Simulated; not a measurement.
# F2 on Mo (110)

Aim: for Mo, adsorb F2 from several starts and take the binding apart.

The COD entry's cell or inner coordinates are ideal or old and differ from later refinements, so a difference from it is no clean test against experiment.

Method: DFT PBE+D3(BJ), scalar-relativistic, plane waves, PAW.

2 further runs of the same task are left out: 2 set aside as unsound or not needed.

### Step 1. The structure to begin with

The structure is orthorhombic, space group Cmmm (No. 65). The conventional cell has a = 3.130 Å, b = 4.427 Å, c = 20.427 Å, α = 90.00°, β = 90.00°, γ = 90.00°. Mo (site symmetry mm2) is surrounded by 6 Mo at 2.65 to 2.71 Å. Mo (site symmetry mmm) is surrounded by 8 Mo at 2.65 to 2.71 Å.

Coordinates:

```
Mo
1.0
     5.42169    0.00000    0.00000
    -1.80723    5.11162    0.00000
     0.00000    0.00000   20.42680
Mo
12
Direct
  0.25000 0.25000 0.39164
  0.25000 0.75000 0.39164
  0.75000 0.25000 0.39164
  0.75000 0.75000 0.39164
  0.50000 0.50000 0.49660
  0.50000 0.00000 0.49660
  0.00000 0.50000 0.49660
  0.00000 0.00000 0.49660
  0.75000 0.75000 0.60154
  0.75000 0.25000 0.60154
  0.25000 0.75000 0.60154
  0.25000 0.25000 0.60154
```

Miller indices refer to the conventional cell of the relaxed bulk, Im-3m (No. 229): a = 3.130 Å, b = 3.130 Å, c = 3.130 Å, α = 90.00°, β = 90.00°, γ = 90.00°.


### Step 2. F2, flat, over a bridge (Mo-Mo) site

Contents of input.yaml:

```yaml
crystal:
  lattice:
    - [5.4216946106, 0.0, 0.0]
    - [-1.8072315369, 5.1116226996, 0.0]
    - [0.0, 0.0, 22.4267951124]
  atoms:
    - { symbol: Mo, position: [0.25, 0.25, 0.3567161496] }
    - { symbol: Mo, position: [0.25, 0.75, 0.3567161496] }
    - { symbol: Mo, position: [0.75, 0.25, 0.3567161496] }
    - { symbol: Mo, position: [0.75, 0.75, 0.3567161496] }
    - { symbol: Mo, position: [0.5, 0.5, 0.452309642] }
    - { symbol: Mo, position: [0.5, 0.0, 0.452309642] }
    - { symbol: Mo, position: [0.0, 0.5, 0.452309642] }
    - { symbol: Mo, position: [0.0, 0.0, 0.452309642] }
    - { symbol: Mo, position: [0.75, 0.75, 0.547896951] }
    - { symbol: Mo, position: [0.75, 0.25, 0.547896951] }
    - { symbol: Mo, position: [0.25, 0.75, 0.547896951] }
    - { symbol: Mo, position: [0.25, 0.25, 0.547896951] }
    - { symbol: F, position: [1.2026469016, 0.9953585473, 0.6486692633] }
    - { symbol: F, position: [1.0, 0.75, 0.6486692633] }
basis:
  ecutwfc: 420
kpoints:
  mp_grid: { grid: [4, 4, 1] }
hamiltonian:
  xc: pbe
  dispersion: d3bj
scf:
  occupations: { method: gaussian, width: 0.1 }
output:
  forces: true
  eigenvalues: true
  write_density: true
  write_potential: true
  elf: true
  volumetric_format: npy
relax:
  adjacent_minimum: "off"
  f_tol: 0.04
  max_steps: 100
  constraints: [{ sites: [0, 1, 2, 3] }]
efield:
  axis: 3
  dipole_correction: true
  ramp_width: 0.04
```

The run is started by

```console
$ dft run input.yaml --threads 4 --pin off --max-ram 10240MiB --backend cpu --events-out ev --progress --plain --runs-dir out
```

Output:

```text
Warning: RAYON_NUM_THREADS=4 ignored (pool sized by the plan → 4); use --threads N
Engine: dft, x86_64-unknown-linux-gnu
Pseudopotentials: kind: paw
Pseudopotential: Mo, paw, valence charge 14, recommended cutoff 420 eV (normal), Mo.paw
Pseudopotential: F, paw, valence charge 7, recommended cutoff 420 eV (normal), F.paw
Functional definition: PBE
  parameter kappa = 0.804
  parameter beta = 0.06672455060314922
  exchange = pbe_x(kappa = kappa, mu = beta*pi^2/3)
  correlation = pbe_c(beta = beta)
Crystal: 14 atoms, lattice volume = 621.529 Å³
Basis set: ecut = 420 eV, 12103 PW (Γ), exchange–correlation on 80×80×300 points (8 copies of the dense FFT grid, shifted against one another)
Bands: 110, of which v1, the nominal top of the filled ones, is band 91 counted from 1 (90 counted from 0)
Symmetry: 1 space group operations
Space group: P1 (ITA 1), of the structure as read, at distance tolerance 8.5e-5 Å
k-points: 10 of 16 (time reversal used)
Non-local potential: Mo, projectors of the file, l = 0: 3, l = 1: 2, l = 2: 2, l = 3: 1
Non-local potential: F, projectors of the file, l = 0: 2, l = 1: 2, l = 2: 1
PAW form: soft (Blöchl's): semilocal exchange-correlation on the pseudo side does not see the compensation charge
PAW one-centre angular grid: Mo, 590 points (default); XC on 64 Gauss nodes
PAW one-centre angular grid: F, 110 points (default); XC on 64 Gauss nodes
Initial density: superposition of atomic densities (neutral atoms: chi_scale 0, normalization atom), corrected by the library's trained network
Initial wavefunctions: pseudopotential atomic-orbital guess
Functional: x = pbe(κ = 0.804, μ = 0.2195149727645171), c = pbe(β = 0.06672455060314922)
SCF iter   1: F=—  HF=-61079.844003 eV  |F-HF|=—  |Δ(HF+E_count)|=         —  Δρ=2.14e-2  dr2=4.01e0  ethr=1.77e-3  p=-0.030 e·Å  D=-8.69e-3 V/Å  ΔV_dip=0.19 eV  dr2_dipole=6.60e-1  V_vac-E_F(+/−)=4.96/4.76 eV  ⟨swp⟩=9.6  Hψ=5502  notcnv=0
efield: sawtooth ramp at fractional position 0.9827 (placed from the atoms, in the widest stretch of the axis that holds none; the zero of the levels goes with the place), width 0.0400; the density the first Hamiltonian is built on has a dipole p = -0.030 e·Å; the dipole correction subtracts the counter field D = -8.69e-3 V/Å, which shifts the + side's vacuum level by +0.19 eV against the − side's; the planar-averaged density in the ramp window peaks in size at 4.0e-5 e/Å³
preconditioner: auto → LDOS  [metal: Δε(μ)=0.031 eV  Ē_g=4.317 eV  σ=0.100 eV  W_gap=0.17  n_scr=106 (ndim 8)  ℏωp=13.5 eV  f_vac=0.598  D(μ)=14.22/eV (n_scr^D=86)  β→1.0]
SCF iter   2: F=—  HF=-61079.475001 eV  |F-HF|=—  |Δ(HF+E_count)|=   3.69e-1  Δρ=7.32e-3  dr2=1.18e-1  ethr=1.77e-3  p=-0.115 e·Å  D=-3.36e-2 V/Å  ΔV_dip=0.75 eV  dr2_dipole=4.93e-3  V_vac-E_F(+/−)=5.42/4.66 eV  ⟨swp⟩=2.0  Hψ=1336  notcnv=0  defer=49
SCF iter   3: F=—  HF=-61079.720008 eV  |F-HF|=—  |Δ(HF+E_count)|=   2.45e-1  Δρ=2.32e-3  dr2=4.69e-2  ethr=6.51e-5  p=-0.117 e·Å  D=-3.40e-2 V/Å  ΔV_dip=0.76 eV  dr2_dipole=6.63e-3  V_vac-E_F(+/−)=5.44/4.68 eV  ⟨swp⟩=2.4  Hψ=1643  notcnv=0  defer=80
SCF iter   4: F=—  HF=-61079.736498 eV  |F-HF|=—  |Δ(HF+E_count)|=   1.65e-2  Δρ=1.97e-3  dr2=3.60e-2  ethr=2.57e-5  p=-0.120 e·Å  D=-3.49e-2 V/Å  ΔV_dip=0.78 eV  dr2_dipole=7.04e-3  V_vac-E_F(+/−)=5.45/4.67 eV  ⟨swp⟩=2.1  Hψ=1139  notcnv=0  defer=80
SCF iter   5: F=—  HF=-61079.736279 eV  |F-HF|=—  |Δ(HF+E_count)|=   2.20e-4  Δρ=8.34e-4  dr2=6.07e-3  ethr=1.98e-5  p=-0.123 e·Å  D=-3.59e-2 V/Å  ΔV_dip=0.80 eV  dr2_dipole=1.09e-3  V_vac-E_F(+/−)=5.47/4.66 eV  ⟨swp⟩=1.0  Hψ=1100  notcnv=0  defer=6
SCF iter   6: F=—  HF=-61079.736333 eV  |F-HF|=—  |Δ(HF+E_count)|=   5.46e-5  Δρ=1.89e-4  dr2=2.04e-4  ethr=3.34e-6  p=-0.123 e·Å  D=-3.59e-2 V/Å  ΔV_dip=0.80 eV  dr2_dipole=1.43e-5  V_vac-E_F(+/−)=5.47/4.66 eV  ⟨swp⟩=1.7  Hψ=1053  notcnv=0  defer=6
SCF iter   7: F=—  HF=-61079.736414 eV  |F-HF|=—  |Δ(HF+E_count)|=   8.05e-5  Δρ=1.29e-4  dr2=8.90e-5  ethr=1.12e-7  p=-0.123 e·Å  D=-3.57e-2 V/Å  ΔV_dip=0.80 eV  dr2_dipole=4.27e-7  V_vac-E_F(+/−)=5.46/4.66 eV  ⟨swp⟩=2.3  Hψ=1465  notcnv=0  defer=6
SCF iter   8: F=—  HF=-61079.736449 eV  |F-HF|=—  |Δ(HF+E_count)|=   3.57e-5  Δρ=9.87e-5  dr2=4.68e-5  ethr=2.20e-8  p=-0.122 e·Å  D=-3.57e-2 V/Å  ΔV_dip=0.80 eV  dr2_dipole=2.54e-8  V_vac-E_F(+/−)=5.46/4.66 eV  ⟨swp⟩=23.3  Hψ=12702  notcnv=0
SCF iter   9: F=-61079.736500 eV  HF=-61079.736477 eV  |F-HF|=2.34e-5  |Δ(HF+E_count)|=   2.75e-5  Δρ=6.58e-5  dr2=2.28e-5  ethr=2.20e-8  p=-0.122 e·Å  D=-3.56e-2 V/Å  ΔV_dip=0.80 eV  dr2_dipole=5.11e-7  V_vac-E_F(+/−)=5.46/4.66 eV  ⟨swp⟩=14.3  Hψ=10056  notcnv=0
SCF 1 converged in 9 iterations: F = -61079.736500 eV  dr2 = 2.28e-5
  Residual-converged pass: ⟨swp⟩=1.0  Hψ=1140  notcnv=0  max |occ|·‖R‖ = 7.1e-9 eV (tolerance 1.0e-8 eV)  dr2=2.28e-5  dr2_onsite=1.07e-6  max |Δocc| = 2.6e-10
relax step   1: F+E_penalty+E_count = -61079.73650023 eV  Δ(F+E_penalty+E_count) = +0.000e0 eV  max|allowed force component| = 8.994e0 eV/Å  Δτ_max = 0.0000 Å  (9 SCF iters, dr2 threshold 4.00e-5 eV, accepted)
[... from here on, the SCF cycles and remarks between the steps are left out ...]
relax step   2: F+E_penalty+E_count = -61081.80689792 eV  Δ(F+E_penalty+E_count) = -2.070e0 eV  max|allowed force component| = 7.506e0 eV/Å  Δτ_max = 0.1946 Å  (13 SCF iters, dr2 threshold 1.00e-4 eV, accepted)
relax step   3: F+E_penalty+E_count = -61084.45548031 eV  Δ(F+E_penalty+E_count) = -2.649e0 eV  max|allowed force component| = 5.256e0 eV/Å  Δτ_max = 0.1939 Å  (7 SCF iters, dr2 threshold 1.00e-4 eV, accepted)
relax step   4: F+E_penalty+E_count = -61086.05650512 eV  Δ(F+E_penalty+E_count) = -1.601e0 eV  max|allowed force component| = 1.989e0 eV/Å  Δτ_max = 0.1942 Å  (6 SCF iters, dr2 threshold 1.00e-4 eV, accepted)
relax step   5: F+E_penalty+E_count = -61086.58298529 eV  Δ(F+E_penalty+E_count) = -5.265e-1 eV  max|allowed force component| = 8.719e-1 eV/Å  Δτ_max = 0.1945 Å  (6 SCF iters, dr2 threshold 1.00e-4 eV, accepted)
relax step   6: F+E_penalty+E_count = -61086.80763693 eV  Δ(F+E_penalty+E_count) = -2.247e-1 eV  max|allowed force component| = 5.854e-1 eV/Å  Δτ_max = 0.2000 Å  (6 SCF iters, dr2 threshold 1.00e-4 eV, accepted)
relax step   7: F+E_penalty+E_count = -61086.99982105 eV  Δ(F+E_penalty+E_count) = -1.922e-1 eV  max|allowed force component| = 2.847e-1 eV/Å  Δτ_max = 0.1961 Å  (6 SCF iters, dr2 threshold 6.58e-5 eV, accepted)
relax step   8: F+E_penalty+E_count = -61087.06095700 eV  Δ(F+E_penalty+E_count) = -6.114e-2 eV  max|allowed force component| = 3.472e-1 eV/Å  Δτ_max = 0.2000 Å  (7 SCF iters, dr2 threshold 1.92e-5 eV, accepted)
relax step   9: F+E_penalty+E_count = -61087.10197581 eV  Δ(F+E_penalty+E_count) = -4.102e-2 eV  max|allowed force component| = 9.899e-2 eV/Å  Δτ_max = 0.1461 Å  (5 SCF iters, dr2 threshold 2.85e-5 eV, accepted)
relax step  10: F+E_penalty+E_count = -61087.10441118 eV  Δ(F+E_penalty+E_count) = -2.435e-3 eV  max|allowed force component| = 3.722e-2 eV/Å  Δτ_max = 0.0348 Å  (7 SCF iters, accepted)
relax step  11: F+E_penalty+E_count = -61087.10489941 eV  Δ(F+E_penalty+E_count) = -4.882e-4 eV  max|allowed force component| = 3.590e-2 eV/Å  Δτ_max = 0.0109 Å  (6 SCF iters, accepted)
relax step  12: F+E_penalty+E_count = -61087.10509051 eV  Δ(F+E_penalty+E_count) = -1.911e-4 eV  max|allowed force component| = 1.120e-2 eV/Å  Δτ_max = 0.0065 Å  (6 SCF iters, accepted)
relax step  13: F+E_penalty+E_count = -61087.10514298 eV  Δ(F+E_penalty+E_count) = -5.247e-5 eV  max|allowed force component| = 1.106e-2 eV/Å  Δτ_max = 0.0024 Å  (5 SCF iters, accepted)
relax step  14: F+E_penalty+E_count = -61087.10519565 eV  Δ(F+E_penalty+E_count) = -5.266e-5 eV  max|allowed force component| = 1.193e-2 eV/Å  Δτ_max = 0.0033 Å  (4 SCF iters, accepted)
relax step  15: F+E_penalty+E_count = -61087.09524266 eV  Δ(F+E_penalty+E_count) = +9.953e-3 eV  max|allowed force component| = 4.419e-1 eV/Å  Δτ_max = 0.1983 Å  (8 SCF iters, rejected (line search))
relax step  16: F+E_penalty+E_count = -61087.10580339 eV  Δ(F+E_penalty+E_count) = -6.077e-4 eV  max|allowed force component| = 3.884e-2 eV/Å  Δτ_max = 0.0278 Å  (8 SCF iters, accepted)
relax step  17: F+E_penalty+E_count = -61087.10716321 eV  Δ(F+E_penalty+E_count) = -1.360e-3 eV  max|allowed force component| = 7.584e-2 eV/Å  Δτ_max = 0.0388 Å  (6 SCF iters, accepted)
relax step  18: F+E_penalty+E_count = -61087.10959471 eV  Δ(F+E_penalty+E_count) = -2.432e-3 eV  max|allowed force component| = 1.175e-1 eV/Å  Δτ_max = 0.0504 Å  (5 SCF iters, dr2 threshold 5.75e-6 eV, accepted)
relax step  19: F+E_penalty+E_count = -61087.12549797 eV  Δ(F+E_penalty+E_count) = -1.590e-2 eV  max|allowed force component| = 1.340e-1 eV/Å  Δτ_max = 0.1207 Å  (5 SCF iters, dr2 threshold 1.38e-5 eV, accepted)
relax step  20: F+E_penalty+E_count = -61087.12835136 eV  Δ(F+E_penalty+E_count) = -2.853e-3 eV  max|allowed force component| = 2.607e-1 eV/Å  Δτ_max = 0.0866 Å  (6 SCF iters, dr2 threshold 1.80e-5 eV, accepted)
relax step  21: F+E_penalty+E_count = -61087.15940065 eV  Δ(F+E_penalty+E_count) = -3.105e-2 eV  max|allowed force component| = 1.310e-1 eV/Å  Δτ_max = 0.2000 Å  (6 SCF iters, dr2 threshold 6.80e-5 eV, accepted)
relax step  22: F+E_penalty+E_count = -61087.17707837 eV  Δ(F+E_penalty+E_count) = -1.768e-2 eV  max|allowed force component| = 8.285e-2 eV/Å  Δτ_max = 0.2000 Å  (7 SCF iters, dr2 threshold 4.33e-6 eV, accepted)
relax step  23: F+E_penalty+E_count = -61087.19288507 eV  Δ(F+E_penalty+E_count) = -1.581e-2 eV  max|allowed force component| = 4.417e-2 eV/Å  Δτ_max = 0.2000 Å  (7 SCF iters, dr2 threshold 1.73e-6 eV, accepted)
relax step  24: F+E_penalty+E_count = -61087.19719158 eV  Δ(F+E_penalty+E_count) = -4.307e-3 eV  max|allowed force component| = 3.934e-2 eV/Å  Δτ_max = 0.1185 Å  (9 SCF iters, accepted)
SCF converged after 9 iterations
Free energy (F): -61087.197192 eV
Harris-Foulkes:  -61087.197192 eV  (|F-HF|=3.65e-8)
Internal energy: -61087.164383 eV  (E = F + TS)
E sigma→0 (E₀):  -61087.180787 eV
Entropy (-TS):   -0.032809 eV (-2.343 meV/atom)
Fermi energy:    3.207984 eV
Dipole field:    D = -0.035043 V/Å  (p = -0.120366 e·Å, saw-weighted, corrected)
Work function:   Φ+ = 5.4036 eV   Φ− = 4.6177 eV
Levels:          The Fermi level and band energies are counted from a zero that moves with the ramp; work functions are not
--- Per-component energies (eV) ---
  E_band       = -3758.669426
  E_kinetic    = 5703.835851
  E_local      = -202866.273940  (includes V_loc(G=0)·N_el)
  E_nonlocal   = 1871.313047
  E_hartree    = 98172.201215
  E_xc         = -2354.473543
  E_vxc        = -2943.066764  (∫ρ·V_xc dr)
  E_paw        = -38819.051921  (= ΣΔE_a)
  E_vpaw       = -1863.635718  (= ΣTr[D̂ρ^β])
  E_aug_tail   = 0.004603  (compensation charges beyond the density's cutoff)
  E_efield     = 0.002109  (sawtooth field / dipole correction)
  E_vefield    = -5.245619  (∫n·V_field dr)
  E_ewald      = 77211.255734
  E_disp       = -5.977538  (pairwise vdW)
  E_smearing   = -0.032809  (= −TS)
  E_closure    = -0.000000  (closes the sum)
  Σ components = -61087.197192   (vs F -61087.197192, Δ=0.00e0)
--- Forces (eV/Å), atoms counted from 1 ---
  atom   1  Mo    -0.01412292    -0.11954759     0.00449637
  atom   2  Mo     0.01577262     0.11590886     0.00754945
  atom   3  Mo     0.01224403     0.11703604     0.00922284
  atom   4  Mo    -0.01736345    -0.12172065     0.00087011
  atom   5  Mo     0.00866475    -0.00684949    -0.00920875
  atom   6  Mo    -0.00495041     0.00764911    -0.00122179
  atom   7  Mo     0.00232888    -0.00449298     0.00191048
  atom   8  Mo     0.00531869    -0.00589819     0.01072517
  atom   9  Mo    -0.01506008    -0.01604155    -0.00222248
  atom  10  Mo     0.00432987     0.02131587    -0.02331908
  atom  11  Mo     0.01611440     0.03933815    -0.02338552
  atom  12  Mo    -0.01104038    -0.01241480     0.00412035
  atom  13  F     -0.00567917    -0.00759833     0.00979764
  atom  14  F      0.00359437    -0.00671741     0.01066606
  max |Σ_I F_I| component: 1.51e-4 eV/Å
--- Band table (eV; the first three rows and the last of 10) ---
  k-point 0: bands = ["-58.0614", "-57.9105", "-57.8406", "-57.8292", "-57.8083", "-57.7635", "-57.7206", "-57.7149", "-57.6135", "-57.6114", "-57.5967", "-57.4947", "-32.8641", "-32.8156", "-32.7376", "-32.7200", "-32.6803", "-32.6148", "-32.5834", "-32.4095", "-32.3779", "-32.2842", "-32.2530", "-32.1748", "-32.0368", "-31.9534", "-31.9050", "-31.8848", "-31.8045", "-31.7689", "-31.7530", "-31.7526", "-31.7190", "-31.7052", "-31.6898", "-31.4655", "-31.4323", "-31.4163", "-31.3762", "-31.3599", "-31.3482", "-31.3414", "-31.2189", "-31.2122", "-31.1790", "-31.1571", "-31.1137", "-31.1044", "-21.1348", "-21.0572", "-3.7483", "-3.5175", "-3.4722", "-3.1758", "-3.0121", "-2.9990", "-2.5996", "-1.9231", "-1.8603", "-1.7812", "-1.6797", "-1.6391", "-1.3743", "-1.3223", "-1.3212", "-1.1754", "-0.6152", "-0.4505", "-0.2712", "-0.0675", "0.0574", "0.0611", "0.2233", "0.2487", "0.4118", "0.6158", "0.8350", "0.9723", "1.0642", "1.5978", "1.8186", "1.9318", "2.2642", "2.3591", "2.4810", "2.8590", "3.2223", "3.6468", "3.7607", "4.0436", "4.2016", "4.3536", "4.5002", "4.5104", "4.5852", "4.7323", "4.8406", "4.8414", "4.9496", "4.9535", "5.0020", "5.0152", "5.0792", "5.2440", "5.3907", "5.4601", "5.5469", "5.6223", "5.7478", "5.9288"]
[... 3 lines left out ...]
--- Relaxed structure (24 steps of the walk, 23 accepted, 0 SCFs on fresh bases) ---
  F+E_penalty+E_count = -61087.19719158 eV   max|allowed force component| = 3.934e-2 eV/Å
  atoms:
    - { symbol: Mo, position: [0.25, 0.24999999999999994, 0.3567161495999999] }
    - { symbol: Mo, position: [0.24999999999999997, 0.7499999999999999, 0.3567161495999999] }
    - { symbol: Mo, position: [0.75, 0.24999999999999994, 0.3567161495999999] }
    - { symbol: Mo, position: [0.75, 0.7499999999999999, 0.3567161495999999] }
    - { symbol: Mo, position: [0.4973549221031618, 0.4941016657863405, 0.45255732433962237] }
    - { symbol: Mo, position: [0.501981632644427, 0.004987487323432864, 0.4526096874696269] }
    - { symbol: Mo, position: [0.0019141608984162006, 0.5051371866623948, 0.4525899976967595] }
    - { symbol: Mo, position: [-0.0026115256527850274, -0.005847813818853733, 0.4524846803510261] }
    - { symbol: Mo, position: [0.7226629049162668, 0.7484292957770354, 0.5499382656665517] }
    - { symbol: Mo, position: [0.7785928622842683, 0.2503507866516862, 0.5503046897581335] }
    - { symbol: Mo, position: [0.2783395967513037, 0.7501383404626567, 0.5502899414982989] }
    - { symbol: Mo, position: [0.22261663469460327, 0.24835153043831565, 0.5499005975014766] }
    - { symbol: F, position: [1.2578453105838503, 1.0043710688358607, 0.6203098189866014] }
    - { symbol: F, position: [0.7566185020780971, 0.503892310173717, 0.6203385894899198] }
```

It took 3.7 min on 4 threads of Intel Xeon 6975P-C (Granite Rapids), shared host; peak memory 1.8 GiB.

Step by step:

| step | energy from step 1 (eV/cell) | largest force component (eV/Å) |
| --- | --- | --- |
| 1 | 0.0000 | 8.9940 |
| 2 | -2.0704 | 7.5060 |
| 3 | -4.7190 | 5.2560 |
| 4 | -6.3200 | 1.9891 |
| 5 | -6.8465 | 0.8719 |
| 6 | -7.0711 | 0.5854 |
| 7 | -7.2633 | 0.2847 |
| 8 | -7.3245 | 0.3472 |
| 9 | -7.3655 | 0.0990 |
| 10 | -7.3679 | 0.0372 |
| 11 | -7.3684 | 0.0359 |
| 12 | -7.3686 | 0.0112 |
| 13 | -7.3686 | 0.0111 |
| 14 | -7.3687 | 0.0119 |
| 15 | -7.3587 | 0.4419 |
| 16 | -7.3693 | 0.0388 |
| 17 | -7.3707 | 0.0758 |
| 18 | -7.3731 | 0.1176 |
| 19 | -7.3890 | 0.1340 |
| 20 | -7.3919 | 0.2607 |
| 21 | -7.4229 | 0.1310 |
| 22 | -7.4406 | 0.0828 |
| 23 | -7.4564 | 0.0442 |
| 24 | -7.4607 | 0.0393 |

Step 1 is the start. Step 15 was tried and not accepted.

The cell repeats along c, and a dipole correction in the vacuum removes the field between the copies.

Atoms 1, 2, 3, 4, counted from 1, stay fixed.

From the log: work function 5.40 eV (top face), 4.62 eV (bottom face); dipole along +c -0.120 e·Å per cell.

Density in a lattice plane of the grid's cell (edges 5.42 and 22.43 Å, at 0.250 of the third edge), which holds Mo and F.

Ten even steps from ' ' (0.00 e/Å³) to '@' (5.59 e/Å³):
```
            
            
            
            
            
            
::          
%%          
  %%@@  @@%%
            
            
            
  @@@@  @@@@
            
            
            
            
            
            
            
```
Columns run along the first of these edges and rows up along the second, over one cell in 6 and 20 even steps from the bottom left corner. Atoms in the plane (fractional): Mo at (0.25, 0.36), Mo at (0.75, 0.36), Mo at (0.25, 0.55), F at (0.00, 0.62).

ELF in the same plane.

Values, 12 rows by 6 columns:
```
0.00 0.00 0.00 0.00 0.00 0.00
0.00 0.00 0.00 0.00 0.00 0.00
0.00 0.00 0.00 0.00 0.00 0.00
0.54 0.17 0.01 0.03 0.01 0.16
0.52 0.28 0.54 0.39 0.56 0.28
0.43 0.29 0.25 0.54 0.26 0.30
0.39 0.41 0.39 0.42 0.39 0.41
0.38 0.66 0.66 0.37 0.66 0.66
0.13 0.05 0.04 0.11 0.04 0.05
0.00 0.00 0.00 0.00 0.00 0.00
0.00 0.00 0.00 0.00 0.00 0.00
0.00 0.00 0.00 0.00 0.00 0.00
```
Columns run along the first of these edges and rows up along the second, over one cell in 6 and 12 even steps from the bottom left corner. Atoms in the plane (fractional): Mo at (0.25, 0.36), Mo at (0.75, 0.36), Mo at (0.25, 0.55), F at (0.00, 0.62).

Both are smooth fields of the valence electrons: close to the nuclei they are not physical.

Maxima of ELF outside the ion cores: 0.84 beside F, off the lines to its neighbours, 0.6 Å from F; 0.83 in the shell around F, 0.6 Å from F; 0.57 between the atoms, 1.8 Å from Mo.

(Continued in part 2 of 4.)
